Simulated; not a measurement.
# BrH₄NOSi: a spread of methods and bases

Aim: run BrH₄NOSi under a spread of inputs, and see what each costs and gives.

Program: an electronic-structure code, Gaussian basis. Level of theory: the settings change from run to run. These are calculated values, not measurements.

### 1 The geometry

An earlier PBE0-D4 in a triple-zeta def2 set relaxation fixed the geometry.

8 atoms, charge 0, spin multiplicity 1.

Atoms are counted from 1 here; the program's logs count them from 0.

Bond lengths: N1–Si2 1.699 Å, N1–H5 1.006 Å, N1–H6 1.007 Å, Si2–O3 1.631 Å, Si2–Br4 2.227 Å, Si2–H7 1.475 Å, O3–H8 0.960 Å. Angles: Si2–N1–H5 121.0°, Si2–N1–H6 121.4°, H5–N1–H6 112.6°, N1–Si2–O3 111.4°, N1–Si2–Br4 104.4°, N1–Si2–H7 117.5°, O3–Si2–Br4 112.6°, O3–Si2–H7 103.7°, Br4–Si2–H7 107.3°, Si2–O3–H8 116.8°.

### 2 B3LYP5/def2-SVPD

This run has a grid of angular degree 11, the search for lower states set to light.

in.yaml reads:

```yaml
crystal:
  periodic: [false, false, false]
  atoms:
    - {symbol: N, position_ang: [-0.904589, 0.788783, -0.057988]}
    - {symbol: Si, position_ang: [0.555225, -0.078739, -0.125591]}
    - {symbol: O, position_ang: [0.714854, -1.077542, 1.154293]}
    - {symbol: Br, position_ang: [0.459246, -1.176134, -2.061173]}
    - {symbol: H, position_ang: [-1.404781, 1.027722, -0.897233]}
    - {symbol: H, position_ang: [-1.108494, 1.414125, 0.704860]}
    - {symbol: H, position_ang: [1.808770, 0.697835, -0.122355]}
    - {symbol: H, position_ang: [-0.028032, -1.653150, 1.349287]}
basis:
  gaussian: {orbitals: def2-SVPD, final_grid: {core_spheres: 5, valence_spheres: 4, degree: 11}}
hamiltonian: {xc: {name: B3LYP5}}
scf: {lower_state_search: light}
```

Launch:

```console
dft run in.yaml --threads 4 --pin off --events-out ev --progress --plain --max-ram 10444MiB
```

The log of the run:

```text
Functional definition: B3LYP5
  name "B3LYP5"
  cite "Stephens, Devlin, Chabalowski & Frisch, J. Phys. Chem. 98, 11623 (1994) doi:10.1021/j100096a001"
  cite "Becke, Phys. Rev. A 38, 3098 (1988) doi:10.1103/PhysRevA.38.3098"
  cite "Lee, Yang & Parr, Phys. Rev. B 37, 785 (1988) doi:10.1103/PhysRevB.37.785"
  cite "Vosko, Wilk & Nusair, Can. J. Phys. 58, 1200 (1980) doi:10.1139/p80-159"
  parameter a0 = 0.2
  parameter ax = 0.72
  parameter ac = 0.81
  exchange = (1 - a0 - ax)*slater_x + ax*b88_x + a0*exact_x
  correlation = (1 - ac)*vwn5_c + ac*lyp_c
1327 factors; their error is unknown
mean field evaluation 1: about -81500.5168 eV, gradient 7.4e1 eV
mean field evaluation 2: about -81480.7587 eV, gradient 1.2e2 eV
mean field evaluation 4: about -81510.2374 eV, gradient 7.4e0 eV
mean field evaluation 8: about -81510.4957 eV, gradient 4.6e-1 eV
mean field evaluation 16: about -81510.4962 eV, gradient 2.2e-5 eV
mean field -81510.49618523 eV, -2995.4554850084 hartree, gradient 2.9e-5 eV, S^2 0.000000; 0 other end points of the search recorded, 0 dependent functions left out
reference -81510.49641060 eV, -2995.4554932907 hartree; 34, 34 occupied and 106, 106 virtual orbitals, 1327 factors
Total energy: -81510.49641060 eV, -2995.4554932907 hartree
```

It took 0.8 s on 4 threads of INTEL XEON PLATINUM 8581C at 2.10GHz, shared host; peak memory 0.3 GiB.

### 3 revPBE/STO-3G

Set apart from the defaults: finite nuclei, D3(BJ) dispersion, relativity set to none, the search for lower states set to off.

Changes to in.yaml since step 2:

```diff
@@ -12,4 +12,4 @@
 basis:
-  gaussian: {orbitals: def2-SVPD, final_grid: {core_spheres: 5, valence_spheres: 4, degree: 11}}
-hamiltonian: {xc: {name: B3LYP5}}
-scf: {lower_state_search: light}
+  gaussian: {orbitals: STO-3G, nuclear_model: gaussian}
+hamiltonian: {xc: {name: revPBE}, dispersion: d3bj, pseudopotentials: {relativity: none}}
+scf: {lower_state_search: off}
```

The command is unchanged.

The log of the run, cut to the lines that bear on the results:

```text
Functional definition: revPBE
  name "revPBE"
  cite "Zhang & Yang, Phys. Rev. Lett. 80, 890 (1998) doi:10.1103/PhysRevLett.80.890"
  cite "Perdew, Burke & Ernzerhof, Phys. Rev. Lett. 77, 3865 (1996) doi:10.1103/PhysRevLett.77.3865"
[...]
468 factors; integrals over basis functions are off by at most 3.7e-5 eV
[...]
mean field -80612.34532567 eV, -2962.4490497082 hartree, gradient 5.9e-6 eV, S^2 0.000000; 0 other end points of the search recorded, 0 dependent functions left out
reference -80612.34535183 eV, -2962.4490506696 hartree; 34, 34 occupied and 7, 7 virtual orbitals, 468 factors
Total energy: -80612.77951438 eV, -2962.4650058488 hartree
Checks for a lower state left out: stability, starts, cluster_reference, orbital_swaps, neighbouring_geometries, increment
```

Run time: 0.25 s. Hardware: 4 threads of INTEL XEON PLATINUM 8581C at 2.10GHz, shared host.

### 4 rPW86-PBE/aug-cc-pVDZ

This run has the search for lower states set to light.

Changes to in.yaml since step 3:

```diff
@@ -12,4 +12,5 @@
 basis:
-  gaussian: {orbitals: STO-3G, nuclear_model: gaussian}
-hamiltonian: {xc: {name: revPBE}, dispersion: d3bj, pseudopotentials: {relativity: none}}
-scf: {lower_state_search: off}
+  gaussian: {orbitals: aug-cc-pVDZ}
+hamiltonian: {xc: {name: rPW86-PBE}}
+scf: {lower_state_search: light}
+output: {forces: true}
```

The command is unchanged.

The log of the run, cut to the lines that bear on the results:

```text
Functional definition: rPW86-PBE
  name "rPW86-PBE"
  cite "Murray, Lee & Langreth, J. Chem. Theory Comput. 5, 2754 (2009) doi:10.1021/ct900365q"
  cite "Perdew, Burke & Ernzerhof, Phys. Rev. Lett. 77, 3865 (1996) doi:10.1103/PhysRevLett.77.3865"
  parent pbe
[...]
1439 factors; their error is unknown
[...]
mean field -81566.74062438 eV, -2997.5224300235 hartree, gradient 1.7e-5 eV, S^2 0.000000; 0 other end points of the search recorded, 0 dependent functions left out
[...]
reference -81566.74077319 eV, -2997.5224354920 hartree; 34, 34 occupied and 111, 111 virtual orbitals, 1439 factors
Total energy: -81566.74077319 eV, -2997.5224354920 hartree
Atom 0 at    -0.904589     0.788783    -0.057988 Å, force    -0.804317     0.277313     0.086469 eV/Å
Atom 1 at     0.555225    -0.078739    -0.125591 Å, force     0.674341     0.768056    -0.953203 eV/Å
Atom 2 at     0.714854    -1.077542     1.154293 Å, force     0.683252    -0.859453     1.483871 eV/Å
Atom 3 at     0.459246    -1.176134    -2.061173 Å, force    -0.022100    -0.412910    -0.757988 eV/Å
Atom 4 at    -1.404781     1.027722    -0.897233 Å, force    -0.260316     0.139955    -0.382494 eV/Å
Atom 5 at    -1.108494     1.414125     0.704860 Å, force    -0.116432     0.301012     0.351044 eV/Å
Atom 6 at     1.808770     0.697835    -0.122355 Å, force     0.303687     0.158975     0.023866 eV/Å
Atom 7 at    -0.028032    -1.653150     1.349287 Å, force    -0.458115    -0.372947     0.148435 eV/Å
Dipole moment:    -0.372137     0.269709     0.216450 e Å
```

Run time: 3 s. Hardware: 4 threads of INTEL XEON PLATINUM 8581C at 2.10GHz, shared host; peak memory 0.28 GiB.

Largest force 1.846 eV/Å, dipole 2.44 D.

### 5 SVWN5/pcseg-2

Options: charge -1, multiplicity 2, finite nuclei, the search for lower states set to full.

Changes to in.yaml since step 4:

```diff
@@ -12,5 +12,6 @@
 basis:
-  gaussian: {orbitals: aug-cc-pVDZ}
-hamiltonian: {xc: {name: rPW86-PBE}}
-scf: {lower_state_search: light}
-output: {forces: true}
+  gaussian: {orbitals: pcseg-2, nuclear_model: gaussian}
+total_charge: -1
+magnetization: {spin_polarized: true, initial_magnetization: 1}
+hamiltonian: {xc: {name: SVWN5}}
+scf: {lower_state_search: full}
```

The command is unchanged.

The log of the run, cut to the lines that bear on the results:

```text
Functional definition: SVWN5
  name "SVWN5"
  cite "Dirac, Proc. Camb. Phil. Soc. 26, 376 (1930) doi:10.1017/S0305004100016108"
  cite "Slater, Phys. Rev. 81, 385 (1951) doi:10.1103/PhysRev.81.385"
  cite "Vosko, Wilk & Nusair, Can. J. Phys. 58, 1200 (1980) doi:10.1139/p80-159"
[...]
1141 factors; their error is unknown
[...]
mean field -81377.14052364 eV, -2990.5547548368 hartree, gradient 2.1e-5 eV, S^2 0.750365; 8 other end points of the search recorded, 0 dependent functions left out
reference -81377.14055944 eV, -2990.5547561523 hartree; 35, 34 occupied and 158, 159 virtual orbitals, 1141 factors
Total energy: -81377.14055944 eV, -2990.5547561523 hartree
```

It took 5.5 s on 4 threads of INTEL XEON PLATINUM 8581C at 2.10GHz, shared host; peak memory 0.53 GiB.

⟨S²⟩ 0.750.

### 6 revPBE0/aug-pcseg-2

Set apart from the defaults: coordinates scaled by 0.96, D3(BJ) dispersion.

in.yaml reads:

```yaml
crystal:
  periodic: [false, false, false]
  atoms:
    - {symbol: N, position_ang: [-0.868405, 0.757232, -0.055668]}
    - {symbol: Si, position_ang: [0.533016, -0.075589, -0.120567]}
    - {symbol: O, position_ang: [0.686260, -1.034440, 1.108121]}
    - {symbol: Br, position_ang: [0.440876, -1.129089, -1.978726]}
    - {symbol: H, position_ang: [-1.348590, 0.986613, -0.861344]}
    - {symbol: H, position_ang: [-1.064155, 1.357560, 0.676666]}
    - {symbol: H, position_ang: [1.736419, 0.669921, -0.117461]}
    - {symbol: H, position_ang: [-0.026910, -1.587024, 1.295316]}
basis:
  gaussian: {orbitals: aug-pcseg-2}
hamiltonian: {xc: {name: revPBE0}, dispersion: d3bj}
```

The command is unchanged.

The log of the run, cut to the lines that bear on the results:

```text
Functional definition: revPBE0
  name "revPBE0"
  cite "Zhang & Yang, Phys. Rev. Lett. 80, 890 (1998) doi:10.1103/PhysRevLett.80.890"
  cite "Adamo & Barone, J. Chem. Phys. 110, 6158 (1999) doi:10.1063/1.478522"
  cite "Perdew, Burke & Ernzerhof, Phys. Rev. Lett. 77, 3865 (1996) doi:10.1103/PhysRevLett.77.3865"
[...]
1437 factors; their error is unknown
[...]
mean field -81524.59266653 eV, -2995.9735211414 hartree, gradient 5.9e-5 eV, S^2 0.000000; 0 other end points of the search recorded, 0 dependent functions left out
reference -81524.59272678 eV, -2995.9735233557 hartree; 34, 34 occupied and 259, 259 virtual orbitals, 1437 factors
Total energy: -81524.99510188 eV, -2995.9883103676 hartree
```

It took 3.3 s on 4 threads of INTEL XEON PLATINUM 8581C at 2.10GHz, shared host; peak memory 0.75 GiB.

### 7 B2GP-PLYP/pcseg-2

Set apart from the defaults: charge +1, multiplicity 2.

in.yaml reads:

```yaml
crystal:
  periodic: [false, false, false]
  atoms:
    - {symbol: N, position_ang: [-0.904589, 0.788783, -0.057988]}
    - {symbol: Si, position_ang: [0.555225, -0.078739, -0.125591]}
    - {symbol: O, position_ang: [0.714854, -1.077542, 1.154293]}
    - {symbol: Br, position_ang: [0.459246, -1.176134, -2.061173]}
    - {symbol: H, position_ang: [-1.404781, 1.027722, -0.897233]}
    - {symbol: H, position_ang: [-1.108494, 1.414125, 0.704860]}
    - {symbol: H, position_ang: [1.808770, 0.697835, -0.122355]}
    - {symbol: H, position_ang: [-0.028032, -1.653150, 1.349287]}
basis:
  gaussian: {orbitals: pcseg-2}
total_charge: 1
magnetization: {spin_polarized: true, initial_magnetization: 1}
hamiltonian: {xc: {name: B2GP-PLYP}}
output: {forces: true}
```

Same command.

The log of the run, cut to the lines that bear on the results:

```text
Functional definition: B2GP-PLYP
  name "B2GP-PLYP"
  cite "Karton, Tarnopolsky, Lamère, Schatz & Martin, J. Phys. Chem. A 112, 12868 (2008) doi:10.1021/jp801805p"
  cite "Becke, Phys. Rev. A 38, 3098 (1988) doi:10.1103/PhysRevA.38.3098"
  cite "Lee, Yang & Parr, Phys. Rev. B 37, 785 (1988) doi:10.1103/PhysRevB.37.785"
[...]
1177 factors; integrals over basis functions are off by at most 8.9e-4 eV
[...]
mean field -81491.68856374 eV, -2994.7643176669 hartree, gradient 2.9e-6 eV, S^2 0.758384; 6 other end points of the search recorded, 0 dependent functions left out
16 core orbitals not correlated: weight in the atoms' cores, before any rotation towards them, 1.000 or more for the frozen orbitals, at most 0.000 for the correlated occupied ones
reference -81491.68867836 eV, -2994.7643218792 hartree; 18, 17 occupied and 159, 160 virtual orbitals, 1177 factors
second order -22.97222155 eV of doubles, -0.00000000 eV of singles
[...]
Total energy: -81499.95867812 eV, -2995.0682387646 hartree
Atom 0 at    -0.904589     0.788783    -0.057988 Å, force    -1.235738     2.003093     0.061954 eV/Å
Atom 1 at     0.555225    -0.078739    -0.125591 Å, force     3.943141    -3.947636    -0.585192 eV/Å
Atom 2 at     0.714854    -1.077542     1.154293 Å, force    -0.883835     0.897526    -0.536596 eV/Å
Atom 3 at     0.459246    -1.176134    -2.061173 Å, force    -0.264602     0.550286     0.653655 eV/Å
Atom 4 at    -1.404781     1.027722    -0.897233 Å, force    -0.628447    -0.053006    -0.483408 eV/Å
Atom 5 at    -1.108494     1.414125     0.704860 Å, force    -0.485485     0.193831     0.622473 eV/Å
Atom 6 at     1.808770     0.697835    -0.122355 Å, force    -0.609521     0.657969     0.055843 eV/Å
Atom 7 at    -0.028032    -1.653150     1.349287 Å, force     0.164487    -0.302061     0.211271 eV/Å
Dipole moment:    -1.039285     1.206062     0.842641 e Å
```

It took 26 s on 4 threads of INTEL XEON PLATINUM 8581C at 2.10GHz, shared host; peak memory 1 GiB.

Largest force 5.610 eV/Å, ⟨S²⟩ 0.758.

### 8 MP2/def2-TZVP

Options: finite nuclei, high accuracy.

Changes to in.yaml since step 7:

```diff
@@ -12,6 +12,6 @@
 basis:
-  gaussian: {orbitals: pcseg-2}
-total_charge: 1
-magnetization: {spin_polarized: true, initial_magnetization: 1}
-hamiltonian: {xc: {name: B2GP-PLYP}}
+  gaussian: {orbitals: def2-TZVP, nuclear_model: gaussian}
+hamiltonian: {xc: {name: HF}}
+correlation: {method: mp2}
+accuracy: high
 output: {forces: true}
```

The command is unchanged.

The log of the run, cut to the lines that bear on the results:

```text
Functional definition: HF
  name "HF"
  cite "Fock, Z. Phys. 61, 126 (1930) doi:10.1007/BF01340294"
  parent pbe
[...]
2911 factors; integrals over basis functions are off by at most 4.8e-9 eV
[...]
mean field -81448.89563540 eV, -2993.1917065566 hartree, gradient 6.4e-8 eV, S^2 0.000000; 0 other end points of the search recorded, 0 dependent functions left out
16 core orbitals not correlated: weight in the atoms' cores, before any rotation towards them, 1.000 or more for the frozen orbitals, at most 0.000 for the correlated occupied ones
reference -81448.89563540 eV, -2993.1917065566 hartree; 18, 18 occupied and 137, 137 virtual orbitals, 2911 factors
second order -22.76022688 eV of doubles, -0.00000000 eV of singles
[...]
Total energy: -81471.65586228 eV, -2994.0281294670 hartree
Atom 0 at    -0.904589     0.788783    -0.057988 Å, force    -0.025383    -0.021911    -0.006937 eV/Å
Atom 1 at     0.555225    -0.078739    -0.125591 Å, force     0.182270     0.053767    -0.188172 eV/Å
Atom 2 at     0.714854    -1.077542     1.154293 Å, force     0.217562     0.040377     0.088481 eV/Å
Atom 3 at     0.459246    -1.176134    -2.061173 Å, force    -0.000476     0.056177     0.084919 eV/Å
Atom 4 at    -1.404781     1.027722    -0.897233 Å, force    -0.046086     0.031302    -0.070091 eV/Å
Atom 5 at    -1.108494     1.414125     0.704860 Å, force    -0.024219     0.053174     0.060035 eV/Å
Atom 6 at     1.808770     0.697835    -0.122355 Å, force    -0.127790    -0.084750    -0.000965 eV/Å
Atom 7 at    -0.028032    -1.653150     1.349287 Å, force    -0.175878    -0.128136     0.032731 eV/Å
Dipole moment:    -0.417705     0.277358     0.231844 e Å
```

Run time: 10 s. Hardware: 4 threads of INTEL XEON PLATINUM 8581C at 2.10GHz, shared host; peak memory 0.86 GiB.

Largest force 0.267 eV/Å, dipole 2.65 D.

### 9 BHLYP/6-31G*

Set apart from the defaults: multiplicity 3, density fitting with cc-pVTZ-jkfit, the search for lower states set to off.

Changes to in.yaml since step 8:

```diff
@@ -12,6 +12,6 @@
 basis:
-  gaussian: {orbitals: def2-TZVP, nuclear_model: gaussian}
-hamiltonian: {xc: {name: HF}}
-correlation: {method: mp2}
-accuracy: high
+  gaussian: {orbitals: "6-31G*", fitting: {mean_field: cc-pVTZ-jkfit}}
+magnetization: {spin_polarized: true, initial_magnetization: 2}
+hamiltonian: {xc: {name: BHLYP}}
+scf: {lower_state_search: off}
 output: {forces: true}
```

Launched as before.

The log of the run, cut to the lines that bear on the results:

```text
Functional definition: BHLYP
  name "BHLYP"
  cite "Becke, J. Chem. Phys. 98, 1372 (1993) doi:10.1063/1.464304"
  cite "Becke, Phys. Rev. A 38, 3098 (1988) doi:10.1103/PhysRevA.38.3098"
  cite "Lee, Yang & Parr, Phys. Rev. B 37, 785 (1988) doi:10.1103/PhysRevB.37.785"
[...]
606 factors; integrals over basis functions are off by at most 9.9e-2 eV
[...]
mean field -81510.66694497 eV, -2995.4617603133 hartree, gradient 1.6e-6 eV, S^2 2.005114; 0 other end points of the search recorded, 0 dependent functions left out
[...]
reference -81510.66710301 eV, -2995.4617661210 hartree; 35, 33 occupied and 57, 59 virtual orbitals, 606 factors
Total energy: -81510.66710301 eV, -2995.4617661210 hartree
Atom 0 at    -0.904589     0.788783    -0.057988 Å, force    -0.625381     0.641612     0.457149 eV/Å
Atom 1 at     0.555225    -0.078739    -0.125591 Å, force     0.360072     3.015021     4.229658 eV/Å
Atom 2 at     0.714854    -1.077542     1.154293 Å, force     0.049668    -0.812738     1.474777 eV/Å
Atom 3 at     0.459246    -1.176134    -2.061173 Å, force    -0.305872    -3.842408    -6.712034 eV/Å
Atom 4 at    -1.404781     1.027722    -0.897233 Å, force     0.058180     0.056469     0.223486 eV/Å
Atom 5 at    -1.108494     1.414125     0.704860 Å, force    -0.263172     0.144253    -0.114240 eV/Å
Atom 6 at     1.808770     0.697835    -0.122355 Å, force     0.548207     0.584494     0.494149 eV/Å
Atom 7 at    -0.028032    -1.653150     1.349287 Å, force     0.178297     0.213297    -0.052944 eV/Å
Dipole moment:    -0.461631     0.037899    -0.220289 e Å
Checks for a lower state left out: stability, starts, cluster_reference, orbital_swaps, neighbouring_geometries, increment
```

Run time: 1.4 s. Hardware: 4 threads of INTEL XEON PLATINUM 8581C at 2.10GHz, shared host; peak memory 0.25 GiB.

Largest force 7.740 eV/Å, dipole 2.46 D, ⟨S²⟩ 2.005.

### 10 RPBE/aug-cc-pVTZ

This run has charge +1, multiplicity 2, density fitting with cc-pVTZ-jkfit.

Changes to in.yaml since step 9:

```diff
@@ -12,6 +12,6 @@
 basis:
-  gaussian: {orbitals: "6-31G*", fitting: {mean_field: cc-pVTZ-jkfit}}
-magnetization: {spin_polarized: true, initial_magnetization: 2}
-hamiltonian: {xc: {name: BHLYP}}
-scf: {lower_state_search: off}
+  gaussian: {orbitals: aug-cc-pVTZ, fitting: {mean_field: cc-pVTZ-jkfit}}
+total_charge: 1
+magnetization: {spin_polarized: true, initial_magnetization: 1}
+hamiltonian: {xc: {name: RPBE}}
 output: {forces: true}
```

Same command.

The log of the run, cut to the lines that bear on the results:

```text
Functional definition: RPBE
  name "RPBE"
  cite "Hammer, Hansen & Nørskov, Phys. Rev. B 59, 7413 (1999) doi:10.1103/PhysRevB.59.7413"
  cite "Perdew, Burke & Ernzerhof, Phys. Rev. Lett. 77, 3865 (1996) doi:10.1103/PhysRevLett.77.3865"
[...]
606 factors; integrals over basis functions are off by at most 7.3e-1 eV
[...]
mean field -81517.85012029 eV, -2995.7257371371 hartree, gradient 5.0e-6 eV, S^2 0.753397; 6 other end points of the search recorded, 0 dependent functions left out
[...]
reference -81517.85016772 eV, -2995.7257388801 hartree; 34, 33 occupied and 259, 260 virtual orbitals, 606 factors
Total energy: -81517.85016772 eV, -2995.7257388801 hartree
Atom 0 at    -0.904589     0.788783    -0.057988 Å, force    -0.603166     0.770208     0.028186 eV/Å
Atom 1 at     0.555225    -0.078739    -0.125591 Å, force     1.642087    -0.797857    -0.146908 eV/Å
Atom 2 at     0.714854    -1.077542     1.154293 Å, force     0.271867    -0.160633     0.158974 eV/Å
Atom 3 at     0.459246    -1.176134    -2.061173 Å, force     0.050330    -0.307192    -0.496003 eV/Å
Atom 4 at    -1.404781     1.027722    -0.897233 Å, force    -0.748796     0.032458    -0.522622 eV/Å
Atom 5 at    -1.108494     1.414125     0.704860 Å, force    -0.233119     0.545601     0.570974 eV/Å
Atom 6 at     1.808770     0.697835    -0.122355 Å, force     0.118366     0.485863    -0.004420 eV/Å
Atom 7 at    -0.028032    -1.653150     1.349287 Å, force    -0.497570    -0.568448     0.411818 eV/Å
Dipole moment:    -0.650311     0.701743     0.538982 e Å
```

It took 11 s on 4 threads of INTEL XEON PLATINUM 8581C at 2.10GHz, shared host; peak memory 0.8 GiB.

Largest force 1.832 eV/Å, ⟨S²⟩ 0.753.

### 11 All runs side by side

```tsv
level	charge	multiplicity	geometry	functions	energy (eV)	time
B3LYP5/def2-SVPD	0	1	relaxed	140	-81510.496	0.8 s
revPBE/STO-3G	0	1	relaxed	41	-80612.780	0.25 s
rPW86-PBE/aug-cc-pVDZ	0	1	relaxed	145	-81566.741	3 s
SVWN5/pcseg-2	-1	2	relaxed	193	-81377.141	5.5 s
revPBE0/aug-pcseg-2	0	1	scaled	293	-81524.995	3.3 s
B2GP-PLYP/pcseg-2	1	2	relaxed	193	-81499.959	26 s
MP2/def2-TZVP	0	1	relaxed	171	-81471.656	10 s
BHLYP/6-31G*	0	3	relaxed	92	-81510.667	1.4 s
RPBE/aug-cc-pVTZ	1	2	relaxed	293	-81517.850	11 s
```

### 12 What came out

| quantity | value |
| --- | --- |
| runs | 9 |
| quickest | revPBE/STO-3G, 0.25 s |
| slowest | B2GP-PLYP/pcseg-2, 26 s |
| spread of total energies, same state and geometry | 954.0 eV |
| dipole, same state and geometry | 2.44 to 2.65 D |

**Reading.** B2GP-PLYP/pcseg-2 took 102 times as long as revPBE/STO-3G. The jobs differ in tasks and options as well as level. The totals spread over 954 eV; they can't be compared across methods or bases. At the PBE0-D4/def2-TZVP geometry and in the same state, runs without warnings or point charges leave forces up to 1.85 eV/Å (rPW86-PBE/aug-cc-pVDZ).

Hardware used for the timed runs behind this: 4 threads of Intel Xeon Platinum 8581C. The machines were shared, and the program was a development build.
